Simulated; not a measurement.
# PbO2 (Plattnerite): a point defect seen from the nuclei (Sb on an O site), part 3 of 4

Aim: the field gradients at and around a point defect: Sb on an O site in PbO2 (Plattnerite), cell charge -1. The cell is a supercell built from a structure deposited in the COD (listed for 75.1 GPa). Planned: a single point, then a relaxation, then r2SCAN, then a check of total_charge with width with method.

DFT, PBE, plane-wave PAW, default files, scalar-relativistic, as far as a step names no other.

## 4. R2SCAN at the relaxed positions

File input.yaml:

```yaml
crystal:
  lattice:
    - [-5.298, 3.269, 6.239]
    - [5.298, -3.269, 6.239]
    - [5.298, 3.269, -6.239]
  atoms:
    - { symbol: Pb, position: [0.6074846487, 0.585642896, 0.2281582473] }
    - { symbol: Pb, position: [0.0678765152, 0.0708007804, 0.2529242652] }
    - { symbol: Pb, position: [0.0631712519, 0.5627095534, 0.7495383015] }
    - { symbol: Pb, position: [0.5719374692, 0.0826062545, 0.7606687853] }
    - { symbol: Pb, position: [0.424482104, 0.4221752835, 0.7354359034] }
    - { symbol: Pb, position: [0.9312942641, 0.9193035541, 0.7485359086] }
    - { symbol: Pb, position: [0.9367393801, 0.4221752835, 0.2476931794] }
    - { symbol: Pb, position: [0.4207676455, 0.9193035541, 0.23800929] }
    - { symbol: Pb, position: [0.4296332583, 0.7235438299, 0.5439105716] }
    - { symbol: Pb, position: [0.9300648031, 0.1823018408, 0.5022370377] }
    - { symbol: Pb, position: [0.927227348, 0.6781591031, 0.0009317551] }
    - { symbol: Pb, position: [0.4273551734, 0.1861285836, 0.0087734102] }
    - { symbol: Pb, position: [0.5722044825, 0.2970308511, 0.5015320723] }
    - { symbol: Pb, position: [0.0707355334, 0.8248633383, 0.5029139584] }
    - { symbol: Pb, position: [0.0454987788, 0.2970308511, 0.9748263686] }
    - { symbol: Pb, position: [0.5719493799, 0.8248633383, 1.0041278049] }
    - { symbol: Sb, position: [0.4341123984, 0.5018436474, 0.3177312491] }
    - { symbol: O, position: [0.9113287234, 0.9691395352, 0.3078108118] }
    - { symbol: O, position: [0.9078526281, 0.4582580977, 0.8004054696] }
    - { symbol: O, position: [0.414290041, 0.9697473412, 0.8054573002] }
    - { symbol: O, position: [0.590090138, 0.5461926576, 0.7136834198] }
    - { symbol: O, position: [0.0895743643, 0.0370016859, 0.7020304404] }
    - { symbol: O, position: [0.0825092378, 0.5461926576, 0.2061025195] }
    - { symbol: O, position: [0.5849712455, 0.0370016859, 0.1974273216] }
    - { symbol: O, position: [0.5935534192, 0.8947378578, 0.5511844385] }
    - { symbol: O, position: [0.0895383683, 0.3875945148, 0.5480561465] }
    - { symbol: O, position: [0.0833778445, 0.8854477632, 0.0520699187] }
    - { symbol: O, position: [0.5918119795, 0.3743074546, 0.0324954751] }
    - { symbol: O, position: [0.4031985045, 0.0957126844, 0.4443511489] }
    - { symbol: O, position: [0.9405661853, 0.6092852011, 0.4655623557] }
    - { symbol: O, position: [0.9013615356, 0.0957126844, 0.9425141799] }
    - { symbol: O, position: [0.3937228454, 0.6092852011, 0.9187190159] }
    - { symbol: O, position: [0.7228375952, 0.3474581755, 0.3830714479] }
    - { symbol: O, position: [0.1985072267, 0.8601191552, 0.3811093643] }
    - { symbol: O, position: [0.2143867276, 0.3474581755, 0.8746205803] }
    - { symbol: O, position: [0.7290097909, 0.8601191552, 0.9116119285] }
    - { symbol: O, position: [0.2862313238, 0.661505943, 0.6252746192] }
    - { symbol: O, position: [0.7824228933, 0.1374003411, 0.6049774478] }
    - { symbol: O, position: [0.7817351639, 0.6550510608, 0.1233158969] }
    - { symbol: O, position: [0.2744732611, 0.126139084, 0.1016658229] }
    - { symbol: O, position: [0.795696686, 0.6674633865, 0.6486088072] }
    - { symbol: O, position: [0.2823150816, 0.1718415523, 0.6319874009] }
    - { symbol: O, position: [0.2688545793, 0.6674633865, 0.1217667005] }
    - { symbol: O, position: [0.7898541514, 0.1718415523, 0.1395264707] }
    - { symbol: O, position: [0.2134276574, 0.3241497508, 0.3607220934] }
    - { symbol: O, position: [0.7218999295, 0.8386741144, 0.3667741848] }
    - { symbol: O, position: [0.7170764689, 0.3245817645, 0.8575052956] }
    - { symbol: O, position: [0.2109899685, 0.8226338368, 0.8616438683] }
total_charge: -1
kpoints:
  mp_grid: { grid: [3, 3, 3] }
scf:
  occupations: { method: fermi_dirac, width: 0.01 }
hamiltonian:
  xc: r2scan
  pseudopotentials: { kind: paw }
output:
  forces: true
  stress: true
  populations: true
  efg:
    quadrupole_moments_barn: { Sb: -0.543, O: -0.02558 }
    contact_densities: true
```

Launch:

```console
dft run input.yaml --threads 4 --pin off --max-ram 8192MiB --backend cpu --events-out ev --progress --plain --runs-dir out
```

Log:

```text
Warning: RAYON_NUM_THREADS=4 ignored (pool sized by the plan → 4); use --threads N
Sb, Pb: output.efg is read without spin–orbit coupling, which moves field gradients at and beside such atoms by some per cent and up to a factor of two; PAW files take it under magnetization.noncollinear and magnetization.spin_orbit
Engine: dft, x86_64-unknown-linux-gnu
Pseudopotentials: kind: paw
Pseudopotential: Pb, paw, valence charge 14, recommended cutoff 500 eV (meta_gga), Pb.paw
Pseudopotential: Sb, paw, valence charge 15, recommended cutoff 500 eV (meta_gga), Sb.paw
Pseudopotential: O, paw, valence charge 6, recommended cutoff 500 eV (meta_gga), O.paw
Functional definition: r2SCAN
  parameter k0 = 0.174
  parameter k1 = 0.065
  parameter a1 = 4.9479
  exchange = r2scan_x(k0 = k0, k1 = k1, a1 = a1)
  correlation = r2scan_c
Crystal: 48 atoms, lattice volume = 432.217 Å³
Basis set: ecut = 500 eV, 10951 PW (Γ), exchange–correlation on 288×288×288 points (64 copies of the dense FFT grid, shifted against one another)
Bands: 261, of which v1, the nominal top of the filled ones, is band 213 counted from 1 (212 counted from 0)
Symmetry: 2 space group operations
Space group: Cm (ITA 8), of the structure as read, at distance tolerance 7.6e-5 Å
k-points: 10 of 27 (time reversal used)
Non-local potential: Pb, projectors of the file, l = 0: 2, l = 1: 2, l = 2: 2, l = 3: 2
Non-local potential: Sb, projectors of the file, l = 0: 2, l = 1: 2, l = 2: 2, l = 3: 2
Non-local potential: O, projectors of the file, l = 0: 2, l = 1: 2, l = 2: 1
PAW form: soft (Blöchl's): semilocal exchange-correlation on the pseudo side does not see the compensation charge
PAW frozen core: Pb, regenerated for the run's functional (the file was generated under x = pbe(κ = 0.804, μ = 0.2195149727645171), c = pbe(β = 0.06672455060314922))
PAW frozen core: Sb, regenerated for the run's functional (the file was generated under x = pbe(κ = 0.804, μ = 0.2195149727645171), c = pbe(β = 0.06672455060314922))
PAW frozen core: O, regenerated for the run's functional (the file was generated under x = pbe(κ = 0.804, μ = 0.2195149727645171), c = pbe(β = 0.06672455060314922))
PAW one-centre angular grid: Pb, 590 points (default); XC on 160 Gauss nodes
PAW one-centre angular grid: Sb, 590 points (default); XC on 160 Gauss nodes
PAW one-centre angular grid: O, 302 points (default); XC on 160 Gauss nodes
Initial density: superposition of atomic densities (neutral atoms scaled as one to the charged cell's electrons: chi_scale 0, normalization atom), corrected by the library's trained network
Initial wavefunctions: pseudopotential atomic-orbital guess
Functional: x = r2scan, c = r2scan; τ floored in thin density (d = 2e-4 eV/Å³)
SCF iter   1: F=—  HF=-214753.592287 eV  |F-HF|=—  |Δ(HF+E_count)|=         —  Δρ=1.91e-2  dr2=2.22e0  dr2_τ=3.73e0  ethr=1.77e-3  ⟨swp⟩=8.7  Hψ=14514  notcnv=0  defer=281
preconditioner: auto → Resta (q_TF=auto, 2.722 Å⁻¹)  ε∞=4.4  [insulator: Δε(μ)=0.517 eV  Ē_g=20.042 eV  σ=0.010 eV  W_gap=0.58  n_scr=150 (ndim 8)  ℏωp=36.9 eV  f_vac=0.000  D(μ)=4.65/eV (n_scr^D=16)  ε∞_Penn≈4.4]
SCF iter   2: F=—  HF=-214755.462810 eV  |F-HF|=—  |Δ(HF+E_count)|=    1.87e0  Δρ=1.18e-2  dr2=4.10e-1  dr2_τ=3.87e-2  ethr=5.21e-4  ⟨swp⟩=3.2  Hψ=5272  notcnv=0  defer=420
SCF iter   3: F=—  HF=-214755.440388 eV  |F-HF|=—  |Δ(HF+E_count)|=   2.24e-2  Δρ=5.53e-3  dr2=9.02e-2  dr2_τ=1.71e-2  ethr=9.63e-5  ⟨swp⟩=3.5  Hψ=5146  notcnv=0  defer=420
SCF iter   4: F=—  HF=-214755.433629 eV  |F-HF|=—  |Δ(HF+E_count)|=   6.76e-3  Δρ=1.40e-3  dr2=5.04e-3  dr2_τ=8.71e-4  ethr=2.12e-5  ⟨swp⟩=3.8  Hψ=4778  notcnv=0  defer=420
SCF iter   5: F=—  HF=-214755.433875 eV  |F-HF|=—  |Δ(HF+E_count)|=   2.46e-4  Δρ=5.15e-4  dr2=9.80e-4  dr2_τ=1.57e-4  ethr=1.18e-6  ⟨swp⟩=3.0  Hψ=5015  notcnv=0  defer=420
SCF iter   6: F=—  HF=-214755.433808 eV  |F-HF|=—  |Δ(HF+E_count)|=   6.65e-5  Δρ=1.71e-4  dr2=8.96e-5  dr2_τ=1.19e-5  ethr=2.30e-7  ⟨swp⟩=3.0  Hψ=4821  notcnv=0  defer=420
SCF iter   7: F=—  HF=-214755.433262 eV  |F-HF|=—  |Δ(HF+E_count)|=   5.47e-4  Δρ=6.89e-5  dr2=1.62e-5  dr2_τ=1.91e-6  ethr=2.10e-8  ⟨swp⟩=3.0  Hψ=5497  notcnv=0  defer=420
SCF iter   8: F=—  HF=-214755.433260 eV  |F-HF|=—  |Δ(HF+E_count)|=   1.35e-6  Δρ=2.05e-5  dr2=1.21e-6  dr2_τ=2.16e-7  ethr=3.80e-9  ⟨swp⟩=3.0  Hψ=4965  notcnv=0  defer=420
SCF iter   9: F=—  HF=-214755.433261 eV  |F-HF|=—  |Δ(HF+E_count)|=   3.14e-7  Δρ=9.04e-6  dr2=2.71e-7  dr2_τ=4.09e-8  ethr=2.83e-10  ⟨swp⟩=3.0  Hψ=5168  notcnv=0  defer=420
SCF iter  10: F=-214755.433261 eV  HF=-214755.433261 eV  |F-HF|=4.71e-9  |Δ(HF+E_count)|=   1.77e-8  Δρ=2.51e-6  dr2=2.14e-8  dr2_τ=3.72e-9  ethr=2.35e-11  ⟨swp⟩=17.4  Hψ=20015  notcnv=0
SCF 1 converged in 10 iterations: F = -214755.433261 eV  dr2 = 2.14e-8
SCF converged after 10 iterations
Free energy (F): -214755.433261 eV
Harris-Foulkes:  -214755.433261 eV  (|F-HF|=4.71e-9)
Internal energy: -214755.431931 eV  (E = F + TS)
E sigma→0 (E₀):  -214755.432596 eV
Entropy (-TS):   -0.001330 eV (-0.028 meV/atom)
Fermi energy:    19.101622 eV
--- Per-component energies (eV) ---
[... 17 lines left out ...]
--- Forces (eV/Å), atoms counted from 1 ---
  atom   1  Pb    -0.09208417     0.00000000     0.06890585
  atom   2  Pb    -0.11558616     0.00000000    -0.01079408
  atom   3  Pb    -0.04101369     0.00000000     0.03282965
  atom   4  Pb    -0.01989990     0.00000000     0.05668180
  atom   5  Pb     0.05024041    -0.06811976    -0.00931099
  atom   6  Pb     0.10481778     0.04785924    -0.06858118
[... 42 lines left out ...]
  max |Σ_I F_I| component: 3.74e-5 eV/Å
--- Stress (GPa, compression-positive) ---
      100.204589      -0.000000      -0.851629
       -0.000000      98.474548      -0.000000
       -0.851630      -0.000000     102.740680
  P = ⅓ Tr σ = 100.4733 GPa (1004.733 kbar)
--- PAW observables at the nuclei: V_zz in 10²¹ V/m², potentials from the cell's mean, atoms counted from 1 ---
  atom   1  Pb V_zz =   -39.585285   η = 0.7060   by run symmetry: allowed
            electrostatic potential = -17492.711884 V   contact ρ = 16524726.116330 e/Å³
  atom   2  Pb V_zz =   +15.487261   η = 0.5587   by run symmetry: allowed
            electrostatic potential = -17492.504896 V   contact ρ = 16524039.182164 e/Å³
  atom   3  Pb V_zz =   -22.908341   η = 0.6773   by run symmetry: allowed
            electrostatic potential = -17492.521009 V   contact ρ = 16524082.615694 e/Å³
  atom   4  Pb V_zz =   +25.586199   η = 0.3881   by run symmetry: allowed
            electrostatic potential = -17492.139471 V   contact ρ = 16524130.819398 e/Å³
  atom   5  Pb V_zz =   -26.686780   η = 0.7141   by run symmetry: allowed
            electrostatic potential = -17492.332216 V   contact ρ = 16524134.374347 e/Å³
  atom   6  Pb V_zz =   +15.705013   η = 0.7337   by run symmetry: allowed
            electrostatic potential = -17492.333468 V   contact ρ = 16524100.638829 e/Å³
  atom   7  Pb V_zz =   -26.686780   η = 0.7141   by run symmetry: allowed
            electrostatic potential = -17492.332216 V   contact ρ = 16524134.374347 e/Å³
  atom   8  Pb V_zz =   +15.705013   η = 0.7337   by run symmetry: allowed
            electrostatic potential = -17492.333468 V   contact ρ = 16524100.638829 e/Å³
  atom   9  Pb V_zz =   -42.102439   η = 0.5818   by run symmetry: allowed
            electrostatic potential = -17492.931087 V   contact ρ = 16524604.100497 e/Å³
  atom  10  Pb V_zz =   -13.542129   η = 0.8618   by run symmetry: allowed
            electrostatic potential = -17492.479199 V   contact ρ = 16524103.769917 e/Å³
  atom  11  Pb V_zz =   +25.879715   η = 0.5262   by run symmetry: allowed
            electrostatic potential = -17492.523228 V   contact ρ = 16524074.453524 e/Å³
  atom  12  Pb V_zz =   +19.769521   η = 0.2389   by run symmetry: allowed
            electrostatic potential = -17492.183329 V   contact ρ = 16524126.261831 e/Å³
  atom  13  Pb V_zz =   +46.245000   η = 0.8436   by run symmetry: allowed
            electrostatic potential = -17492.807336 V   contact ρ = 16524854.648124 e/Å³
  atom  14  Pb V_zz =   -13.402558   η = 0.5086   by run symmetry: allowed
            electrostatic potential = -17492.242403 V   contact ρ = 16524089.215900 e/Å³
  atom  15  Pb V_zz =   +46.245000   η = 0.8436   by run symmetry: allowed
            electrostatic potential = -17492.807336 V   contact ρ = 16524854.648124 e/Å³
  atom  16  Pb V_zz =   -13.402558   η = 0.5086   by run symmetry: allowed
            electrostatic potential = -17492.242403 V   contact ρ = 16524089.215900 e/Å³
  atom  17  Sb V_zz =   +31.365414   η = 0.7613   by run symmetry: allowed   C_q = -411.8179 MHz
            electrostatic potential = -8422.287135 V   contact ρ = 1349275.605093 e/Å³
  atom  18  O  V_zz =    +2.000857   η = 0.4023   by run symmetry: allowed   C_q = -1.2376 MHz
            electrostatic potential = -638.941292 V   contact ρ = 2153.717724 e/Å³
  atom  19  O  V_zz =    +3.623423   η = 0.7032   by run symmetry: allowed   C_q = -2.2412 MHz
            electrostatic potential = -639.322244 V   contact ρ = 2153.719761 e/Å³
  atom  20  O  V_zz =    +3.766835   η = 0.3830   by run symmetry: allowed   C_q = -2.3299 MHz
            electrostatic potential = -638.554232 V   contact ρ = 2153.792464 e/Å³
  atom  21  O  V_zz =    +8.528576   η = 0.5837   by run symmetry: allowed   C_q = -5.2751 MHz
            electrostatic potential = -639.371329 V   contact ρ = 2153.815240 e/Å³
  atom  22  O  V_zz =    +2.904226   η = 0.5241   by run symmetry: allowed   C_q = -1.7963 MHz
            electrostatic potential = -638.858805 V   contact ρ = 2153.794751 e/Å³
  atom  23  O  V_zz =    +8.528576   η = 0.5837   by run symmetry: allowed   C_q = -5.2751 MHz
            electrostatic potential = -639.371329 V   contact ρ = 2153.815240 e/Å³
  atom  24  O  V_zz =    +2.904226   η = 0.5241   by run symmetry: allowed   C_q = -1.7963 MHz
            electrostatic potential = -638.858805 V   contact ρ = 2153.794751 e/Å³
  atom  25  O  V_zz =    -6.320235   η = 0.4656   by run symmetry: allowed   C_q = +3.9092 MHz
            electrostatic potential = -639.059650 V   contact ρ = 2153.910609 e/Å³
  atom  26  O  V_zz =    +3.496536   η = 0.5456   by run symmetry: allowed   C_q = -2.1627 MHz
            electrostatic potential = -639.016006 V   contact ρ = 2153.887854 e/Å³
  atom  27  O  V_zz =    +2.985778   η = 0.1843   by run symmetry: allowed   C_q = -1.8468 MHz
            electrostatic potential = -639.085767 V   contact ρ = 2153.819150 e/Å³
  atom  28  O  V_zz =    -4.171522   η = 0.7612   by run symmetry: allowed   C_q = +2.5802 MHz
            electrostatic potential = -638.537256 V   contact ρ = 2153.808181 e/Å³
  atom  29  O  V_zz =    -2.861785   η = 0.6340   by run symmetry: allowed   C_q = +1.7701 MHz
            electrostatic potential = -638.909370 V   contact ρ = 2153.690661 e/Å³
  atom  30  O  V_zz =    +2.024875   η = 0.6395   by run symmetry: allowed   C_q = -1.2524 MHz
            electrostatic potential = -638.641586 V   contact ρ = 2154.056539 e/Å³
  atom  31  O  V_zz =    -2.861785   η = 0.6340   by run symmetry: allowed   C_q = +1.7701 MHz
            electrostatic potential = -638.909370 V   contact ρ = 2153.690661 e/Å³
  atom  32  O  V_zz =    +2.024875   η = 0.6395   by run symmetry: allowed   C_q = -1.2524 MHz
            electrostatic potential = -638.641586 V   contact ρ = 2154.056539 e/Å³
  atom  33  O  V_zz =    -6.817185   η = 0.7867   by run symmetry: allowed   C_q = +4.2166 MHz
            electrostatic potential = -639.383367 V   contact ρ = 2153.955014 e/Å³
  atom  34  O  V_zz =    +3.262089   η = 0.3329   by run symmetry: allowed   C_q = -2.0177 MHz
            electrostatic potential = -639.048614 V   contact ρ = 2153.627807 e/Å³
  atom  35  O  V_zz =    -6.817185   η = 0.7867   by run symmetry: allowed   C_q = +4.2166 MHz
            electrostatic potential = -639.383367 V   contact ρ = 2153.955014 e/Å³
  atom  36  O  V_zz =    +3.262089   η = 0.3329   by run symmetry: allowed   C_q = -2.0177 MHz
            electrostatic potential = -639.048614 V   contact ρ = 2153.627807 e/Å³
  atom  37  O  V_zz =    -1.573178   η = 0.8429   by run symmetry: allowed   C_q = +0.9730 MHz
            electrostatic potential = -639.264671 V   contact ρ = 2154.317875 e/Å³
  atom  38  O  V_zz =    +2.534897   η = 0.9736   by run symmetry: allowed   C_q = -1.5679 MHz
            electrostatic potential = -638.990443 V   contact ρ = 2153.529152 e/Å³
  atom  39  O  V_zz =    +1.341141   η = 0.8739   by run symmetry: allowed   C_q = -0.8295 MHz
            electrostatic potential = -639.176187 V   contact ρ = 2153.465893 e/Å³
  atom  40  O  V_zz =    +2.527878   η = 0.9093   by run symmetry: allowed   C_q = -1.5635 MHz
            electrostatic potential = -639.577511 V   contact ρ = 2153.732102 e/Å³
  atom  41  O  V_zz =    -3.597140   η = 0.7706   by run symmetry: allowed   C_q = +2.2249 MHz
            electrostatic potential = -639.254784 V   contact ρ = 2154.044062 e/Å³
  atom  42  O  V_zz =    +2.041408   η = 0.3752   by run symmetry: allowed   C_q = -1.2627 MHz
            electrostatic potential = -639.246631 V   contact ρ = 2153.616600 e/Å³
  atom  43  O  V_zz =    -3.597140   η = 0.7706   by run symmetry: allowed   C_q = +2.2249 MHz
            electrostatic potential = -639.254784 V   contact ρ = 2154.044062 e/Å³
  atom  44  O  V_zz =    +2.041408   η = 0.3752   by run symmetry: allowed   C_q = -1.2627 MHz
            electrostatic potential = -639.246631 V   contact ρ = 2153.616600 e/Å³
  atom  45  O  V_zz =    -1.902673   η = 0.8073   by run symmetry: allowed   C_q = +1.1768 MHz
            electrostatic potential = -639.115619 V   contact ρ = 2153.556181 e/Å³
  atom  46  O  V_zz =    -3.147689   η = 0.7335   by run symmetry: allowed   C_q = +1.9469 MHz
            electrostatic potential = -638.850173 V   contact ρ = 2153.730112 e/Å³
  atom  47  O  V_zz =    +2.020601   η = 0.2114   by run symmetry: allowed   C_q = -1.2498 MHz
            electrostatic potential = -638.985476 V   contact ρ = 2153.634536 e/Å³
  atom  48  O  V_zz =    +3.946283   η = 0.8953   by run symmetry: allowed   C_q = -2.4409 MHz
            electrostatic potential = -639.269248 V   contact ρ = 2153.556434 e/Å³
--- Band table (eV; the first three rows and the last of 10) ---
[... 4 lines left out ...]
--- Löwdin populations: 48 sites ---
  site symbol       q [e]
[... 48 lines left out ...]
  spilling = 0.008197 (of n_electrons = 426.000000)
```

Run time: 43 s. Hardware: 4 threads of AMD EPYC 9R45 (Zen 5), shared host; peak memory 4.6 GiB.

The run ends with no gap over 0.1 eV on the mesh, largest force 0.396 eV/Å, pressure 100.5 GPa.

Against step 3 (V_zz in 10²¹ V/m²; 9 of 36 rows, with the four largest changes of size):

```csv
site,atoms,"V_zz, PBE relaxed","V_zz, r2SCAN","η, PBE relaxed","η, r2SCAN"
Sb,17,29.9,31.4,0.73,0.76
O41,"41, 43",-3.54,-3.60,0.77,0.77
Pb1,1,-35.6,-39.6,0.76,0.71
Pb9,9,-38.6,-42.1,0.59,0.58
Pb13,"13, 15",43.5,46.2,0.80,0.84
O21,"21, 23",8.19,8.53,0.62,0.58
O33,"33, 35",-6.52,-6.82,0.80,0.79
O45,45,-1.77,-1.90,0.85,0.81
O40,40,2.44,2.53,0.88,0.91
```

The sizes of the gradients above 0.15 moved by 4 % in the median, 11 % at the site that moves most (small gradients counted from 0.15; Pb1, -35.6 to -39.6). The cutoff follows the datasets, from 420 to 500 eV.

(Part 3 of 4 ends here.)
